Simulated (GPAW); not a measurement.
# Ga3Sb (I4/mmm) in GPAW: a series of runs, part 2 of 2

GPAW 26.7.0. The steps go on from the part before.

## Step 3: Band structure, LDA

run.py

```python
from ase import Atoms
from ase.dft.bandgap import bandgap
from ase.io import write
from ase.units import GPa
from gpaw import GPAW, PW

atoms = Atoms(['Sb', 'Ga', 'Ga', 'Ga'],
              cell=[[-2.158799, 2.158799, 4.760484],
                    [2.158799, -2.158799, 4.760484],
                    [2.158799, 2.158799, -4.760484]],
              scaled_positions=[[0.0, 0.0, 0.0],
                                [0.5, 0.5, 0.0],
                                [0.25, 0.75, 0.5],
                                [0.75, 0.25, 0.5]],
              pbc=True)

calc = GPAW(mode=PW(600),
            xc='LDA',
            kpts={'size': (6, 6, 6), 'gamma': True},
            occupations={'name': 'fermi-dirac', 'width': 0.05},
            nbands=23,
            convergence={'density': 1e-05, 'energy': 1e-05},
            maxiter=150,
            txt='gpaw.txt')
atoms.calc = calc
energy = atoms.get_potential_energy()
forces = atoms.get_forces()
stress = atoms.get_stress()
calc.write('gs.gpw')
write('result.traj', atoms)
print(f'Energy: {energy:.6f} eV')
print('Forces (eV/A):')
print(forces.round(4))
print('Stress (GPa):', (stress / GPa).round(3))
print('Fermi level:', round(calc.get_fermi_level(), 4), 'eV')
print(f'Gap: {bandgap(calc)[0]:.4f} eV, direct: {bandgap(calc, direct=True)[0]:.4f} eV')

path = atoms.cell.bandpath('GXYSGZS1NPY1Z,XP', npoints=60, eps=1e-4)
bs_calc = calc.fixed_density(kpts=path, symmetry='off', nbands=39,
                             convergence={'bands': 'CBM+6.0', 'eigenstates': 1e-6}, txt='bands.txt')
bs = bs_calc.band_structure()
bs.write('bs.json')
print(f'Gap on the path: {bandgap(bs_calc)[0]:.4f} eV')
```

Potentials or basis: the program's PAW data sets (release 1.2.1) made for this functional, pw.

Command:

```bash
> OMP_NUM_THREADS=1 python run.py
```

gpaw.txt:

```text
__  _  _
 | _ |_)|_||  |
 |__||  | ||/\| - 26.7.0

Input parameters:
  mode=PW(ecut=600.0),
  convergence={'density': 1e-05, 'energy': 1e-05},
  kpts=MonkhorstPack(size=(6, 6, 6), gamma=True),
  maxiter=150,
  nbands=23,
  occupations=Occupations(name='fermi-dirac', width=0.05),
  xc=XC(name='LDA')

Diagonalizing LCAO Hamiltonian
Converting LCAO to pw mode

       Ga

         Ga
            Ga

       Sb

Atoms  # Å, Bohr magnetons
|   | symbol |        x |        y |        z |    initial magnetic moments |
|---|--------|----------|----------|----------|-----------------------------|
| 0 |     Sb | 0.000000 | 0.000000 | 0.000000 | ( 0.0000,  0.0000,  0.0000) |
| 1 |     Ga | 0.000000 | 0.000000 | 4.760484 | ( 0.0000,  0.0000,  0.0000) |
| 2 |     Ga | 2.158799 | 0.000000 | 2.380242 | ( 0.0000,  0.0000,  0.0000) |
| 3 |     Ga | 0.000000 | 2.158799 | 2.380242 | ( 0.0000,  0.0000,  0.0000) |

Unit cell  # Å
| periodic |         x |         y |         z |  lengths |     angles |
|----------|-----------|-----------|-----------|----------|------------|
|      yes | -2.158799 |  2.158799 |  4.760484 | 5.655354 | 135.118658 |
|      yes |  2.158799 | -2.158799 |  4.760484 | 5.655354 | 135.118658 |
|      yes |  2.158799 |  2.158799 | -4.760484 | 5.655354 |  65.345887 |

Number of symmetries: 16
Symmetry operations  # r_c * U_cc + t_c -> r_c
|    | kind |            matrix            |
|----|------|------------------------------|
|  0 |  σ   |  1, 1, 1,  0, 0,-1,  0,-1, 0 |
|  1 |  C4  |  1, 1, 1,  0, 0,-1, -1, 0, 0 |
|  2 |  E   |  1, 0, 0,  0, 1, 0,  0, 0, 1 |
|  3 |  σ   |  1, 0, 0,  0, 1, 0, -1,-1,-1 |
|  4 |  σ   |  0, 1, 0,  1, 0, 0,  0, 0, 1 |
|  5 |  C2  |  0, 1, 0,  1, 0, 0, -1,-1,-1 |
|  6 |  C2  |  0, 0, 1, -1,-1,-1,  1, 0, 0 |
[... 128 lines left out ...]

poisson solver:
  ecut: 4800.0  # eV

xc functional:
  name: None

convergence criteria:
[... 6 lines left out ...]
|iter     | |      energy | eigst |  dens |
|---------|-|-------------|-------|-------|
|iter:   1| |  -15.471914 | +0.34 |       |
|iter:   2| |  -15.470335 | -2.20 | -1.46 |
|iter:   3| |  -15.426270 | -2.67 | -1.48 |
|iter:   4| |  -15.424208 | -3.43 | -2.09 |
|iter:   5| |  -15.424185 | -4.85 | -2.91 |
|iter:   6| |  -15.424198c| -6.18 | -3.48 |
|iter:   7| |  -15.424198c| -7.01 | -4.07 |
|iter:   8| |  -15.424198c| -7.83c| -4.66 |
|iter:   9| |  -15.424198c| -8.02c| -5.19c|

Converged in 9 steps
Energy contributions relative to reference atoms: (reference = -334556.604615)

Energy contributions:
  Kinetic:          14.555106
  Coulomb:         -12.574429
  Zero:              0.188637
  External:          0.000000
  Xc:              -17.588397
  Entropy:          -0.010232
  Spinorbit:         0.000000
  ----------------------------
  Free energy:     -15.429314
  Extrapolated:    -15.424198

dipole moment: (-13.467995, -13.467995, -4.957512)  # |e|*Ang

Fermi level: 5.838
Eigenvalues  # (at kpt = [0.000, 0.000, 0.000])
| band index |      eig [eV] | occ [0-2] |
|------------|---------------|-----------|
|          0 |       -23.066 |     2.000 |
|        ... |               |           |
|          6 |         0.361 |     2.000 |
|          7 |         2.079 |     2.000 |
|          8 |         2.790 |     2.000 |
|          9 |         3.854 |     2.000 |
|         10 |         4.124 |     2.000 |
|         11 |         4.124 |     2.000 |
[... 9 lines left out ...]
|         21 |        15.499 |     0.000 |
|         22 |        15.499 |     0.000 |

No gap
No difference between direct/indirect transitions

Forces  # eV/Ang
|       x |        y |       z |
|---------|----------|---------|
| 0.00000 |  0.00000 | 0.00000 |  # Sb   0
| 0.00000 | -0.00000 | 0.00000 |  # Ga   1
| 0.00000 |  0.00000 | 0.00000 |  # Ga   2
| 0.00000 |  0.00000 | 0.00000 |  # Ga   3

Stress tensor  # eV/Ang^3
|        x |        y |        z |
|----------|----------|----------|
| 0.024140 | 0.000000 | 0.000000 |
| 0.000000 | 0.024140 | 0.000000 |
| 0.000000 | 0.000000 | 0.040335 |

# Writing to gs.gpw (mode='')
```

stdout:

```text
Energy: -15.424198 eV
Forces (eV/A):
[[ 0.  0.  0.]
 [ 0. -0.  0.]
 [ 0.  0.  0.]
 [ 0.  0.  0.]]
Stress (GPa): [3.868 3.868 6.462 0.    0.    0.   ]
Fermi level: 5.8383 eV
Gap: 0.0000 eV, direct: 0.0000 eV
Gap on the path: 0.0000 eV
```

bands.txt:

```text
Diagonalizing LCAO Hamiltonian
Converting LCAO to pw mode
convergence criteria:
- Maximum integral of absolute [eigenst]ate change: 1e-06 eV^2 / valence electron
maximum number of iterations: 150

SCF iterations
|iter     | |      energy | eigst |  dens |
|---------|-|-------------|-------|-------|
|iter:   1| |             | +0.91 |       |
[... 65 lines left out ...]
         [ 0.5       ,  0.5       , -0.36760782],
         [ 0.5       ,  0.5       , -0.41173855],
         [ 0.5       ,  0.5       , -0.45586927],
         [ 0.5       ,  0.5       , -0.5       ],
         [ 0.        ,  0.        ,  0.5       ],
         [ 0.08333333,  0.08333333,  0.41666667],
         [ 0.16666667,  0.16666667,  0.33333333],
         [ 0.25      ,  0.25      ,  0.25      ]])),
  maxiter=150,
  nbands=39,
  occupations=Occupations(name='fermi-dirac', width=0.05),
  symmetry=Symmetry(point_group=False, time_reversal=False),
  xc=XC(name='LDA')
```

It took 4.1 min on 1 thread of Intel Xeon at 2.50GHz (Skylake/Cascade Lake), shared host; peak memory 0.41 GiB.

What came out:

- Free energy: -15.4293 eV
- Pressure: -4.7 GPa
- Band gap along the path: none (metal or under the smearing width)

Levels at the corners of the path, in eV from the Fermi level:
| point | band 8 | band 9 | band 10 | band 11 | band 12 | band 13 | band 14 | band 15 | band 16 | band 17 |
| --- | --- | --- | --- | --- | --- | --- | --- | --- | --- | --- |
| Γ | -3.76 | -3.05 | -1.98 | -1.71 | -1.71 | -0.20 | -0.20 | 1.03 | 1.34 | 4.48 |
| X | -5.69 | -5.15 | -4.59 | -3.97 | -0.66 | -0.03 | 0.30 | 1.13 | 6.45 | 6.45 |
| Y | -6.25 | -6.17 | -3.38 | -2.64 | -0.54 | 0.10 | 0.48 | 1.29 | 5.69 | 6.06 |
| S | -7.41 | -3.17 | -1.54 | -0.68 | 0.37 | 1.65 | 1.74 | 2.03 | 2.87 | 3.70 |
| Γ | -3.76 | -3.05 | -1.98 | -1.71 | -1.71 | -0.20 | -0.20 | 1.03 | 1.34 | 4.48 |
| Z | -3.84 | -2.83 | -2.83 | -2.47 | 2.03 | 2.64 | 2.64 | 3.92 | 3.98 | 4.33 |
| S1 | -7.41 | -3.17 | -1.54 | -0.68 | 0.37 | 1.65 | 1.74 | 2.03 | 2.87 | 3.70 |
| N | -5.44 | -5.04 | -0.88 | -0.54 | -0.18 | 0.55 | 1.54 | 2.84 | 3.25 | 3.32 |
| P | -6.17 | -5.87 | -2.93 | -2.78 | -2.78 | -2.33 | 3.17 | 3.88 | 3.88 | 4.18 |
| Y1 | -6.25 | -6.17 | -3.38 | -2.64 | -0.54 | 0.10 | 0.48 | 1.29 | 5.69 | 6.06 |
| Z | -3.84 | -2.83 | -2.83 | -2.47 | 2.03 | 2.64 | 2.64 | 3.92 | 3.98 | 4.33 |
| X | -5.69 | -5.15 | -4.59 | -3.97 | -0.66 | -0.03 | 0.30 | 1.13 | 6.45 | 6.45 |
| P | -6.17 | -5.87 | -2.93 | -2.78 | -2.78 | -2.33 | 3.17 | 3.88 | 3.88 | 4.18 |

Caveat: spin-orbit coupling is left out, which moves the levels of the heavy elements.

## Step 4: Equation of state, LDA

run.py

```python
from ase import Atoms
from ase.eos import EquationOfState
from ase.io import Trajectory
from ase.units import GPa
from gpaw import GPAW, PW

atoms = Atoms(['Sb', 'Ga', 'Ga', 'Ga'],
              cell=[[-2.158799, 2.158799, 4.760484],
                    [2.158799, -2.158799, 4.760484],
                    [2.158799, 2.158799, -4.760484]],
              scaled_positions=[[0.0, 0.0, 0.0],
                                [0.5, 0.5, 0.0],
                                [0.25, 0.75, 0.5],
                                [0.75, 0.25, 0.5]],
              pbc=True)

traj = Trajectory('eos.traj', 'w')
volumes, energies = [], []
for x in [0.94, 0.96, 0.98, 1.0, 1.02, 1.04, 1.06]:
    a = atoms.copy()
    a.set_cell(atoms.cell * x**(1 / 3), scale_atoms=True)
    calc = GPAW(mode=PW(600),
                xc='LDA',
                kpts={'size': (6, 6, 6), 'gamma': True},
                occupations={'name': 'fermi-dirac', 'width': 0.05},
                nbands=23,
                convergence={'density': 1e-05, 'energy': 1e-05},
                maxiter=150,
                txt=f'eos-{x:.2f}.txt')
    a.calc = calc
    energies.append(a.get_potential_energy(force_consistent=True))
    volumes.append(a.get_volume())
    p = -a.get_stress()[:3].mean() / GPa
    calc.write(f'eos-{x:.2f}.gpw')
    traj.write(a)
    print(f'{x:.2f} {volumes[-1]:10.4f} A^3 {energies[-1]:14.6f} eV {p:9.3f} GPa', flush=True)

v0, e0, B = EquationOfState(volumes, energies, eos='birchmurnaghan').fit()
print(f'V0 = {v0:.4f} A^3, E0 = {e0:.6f} eV, B0 = {B / GPa:.2f} GPa')
```

Command:

```bash
> OMP_NUM_THREADS=1 python run.py
```

Wall time 15 min (1 thread of Intel Xeon at 2.50GHz (Skylake/Cascade Lake), shared host); peak memory 0.39 GiB.

The run converged. Its results:

```yaml
Equilibrium_volume: "20.16 Å³/atom (rough: see the caveat)"
Bulk_modulus_at_fixed_shape_and_positions: 62 GPa (rough)
```

Energy against volume, from the lowest point:
```csv
volume (Å³/atom),energy (meV/atom)
20.855,0.00
21.298,6.88
21.742,16.46
22.186,28.44
22.630,42.51
23.073,58.42
23.517,75.92
```

Caveat: the minimum lies near or beyond the end of the volumes run; the cell was scaled at fixed shape and fractional positions, which overstates the stiffness of a crystal with free parameters, most of all of layers and chains. The run has no spin-orbit coupling, so splittings on Sb are missing.

## Step 5: The reference run

An earlier run on the cell as given: functional PBEsol; potentials or basis PAW data sets generated in the run's folder for this functional; cutoff 600 eV; basis pw; k mesh 9 × 9 × 9; occupations fermi-dirac, width 0.05 eV; no spin polarisation.

- Pressure: -3.8 GPa
- Band gap on the k mesh: none (metal or under the smearing width)

## Step 6: Overview

| task | level | potentials or basis | k mesh | band path | band points | pressure (GPa) |
| --- | --- | --- | --- | --- | --- | --- |
| band structure | PBEsol | PAW data sets generated in the run's folder for this functional, pw | 6 × 6 × 6 | GXYSGZS1NPY1Z,XP | 60 | -3.4 |
| band structure | LDA | the program's PAW data sets (release 1.2.1) made for this functional, pw | 6 × 6 × 6 | GXYSGZS1NPY1Z,XP | 60 | -4.7 |
| equation of state | LDA | the program's PAW data sets (release 1.2.1) made for this functional, pw | 6 × 6 × 6 | - | - | - |
| single point | PBEsol | PAW data sets generated in the run's folder for this functional, pw | 9 × 9 × 9 | - | - | -3.8 |

Alike in all rows: no spin polarisation; cell as given; cutoff (eV) 600; smearing fermi-dirac 0.05 eV.

Caveats: spin-orbit coupling is left out, which moves the levels of the heavy elements (some runs); the minimum lies near or beyond the end of the volumes run (some runs); the cell was scaled at fixed shape and fractional positions, which overstates the stiffness of a crystal with free parameters, most of all of layers and chains (some runs).

Total energies depend on the potentials used, so only differences within one code and one set of settings carry meaning.
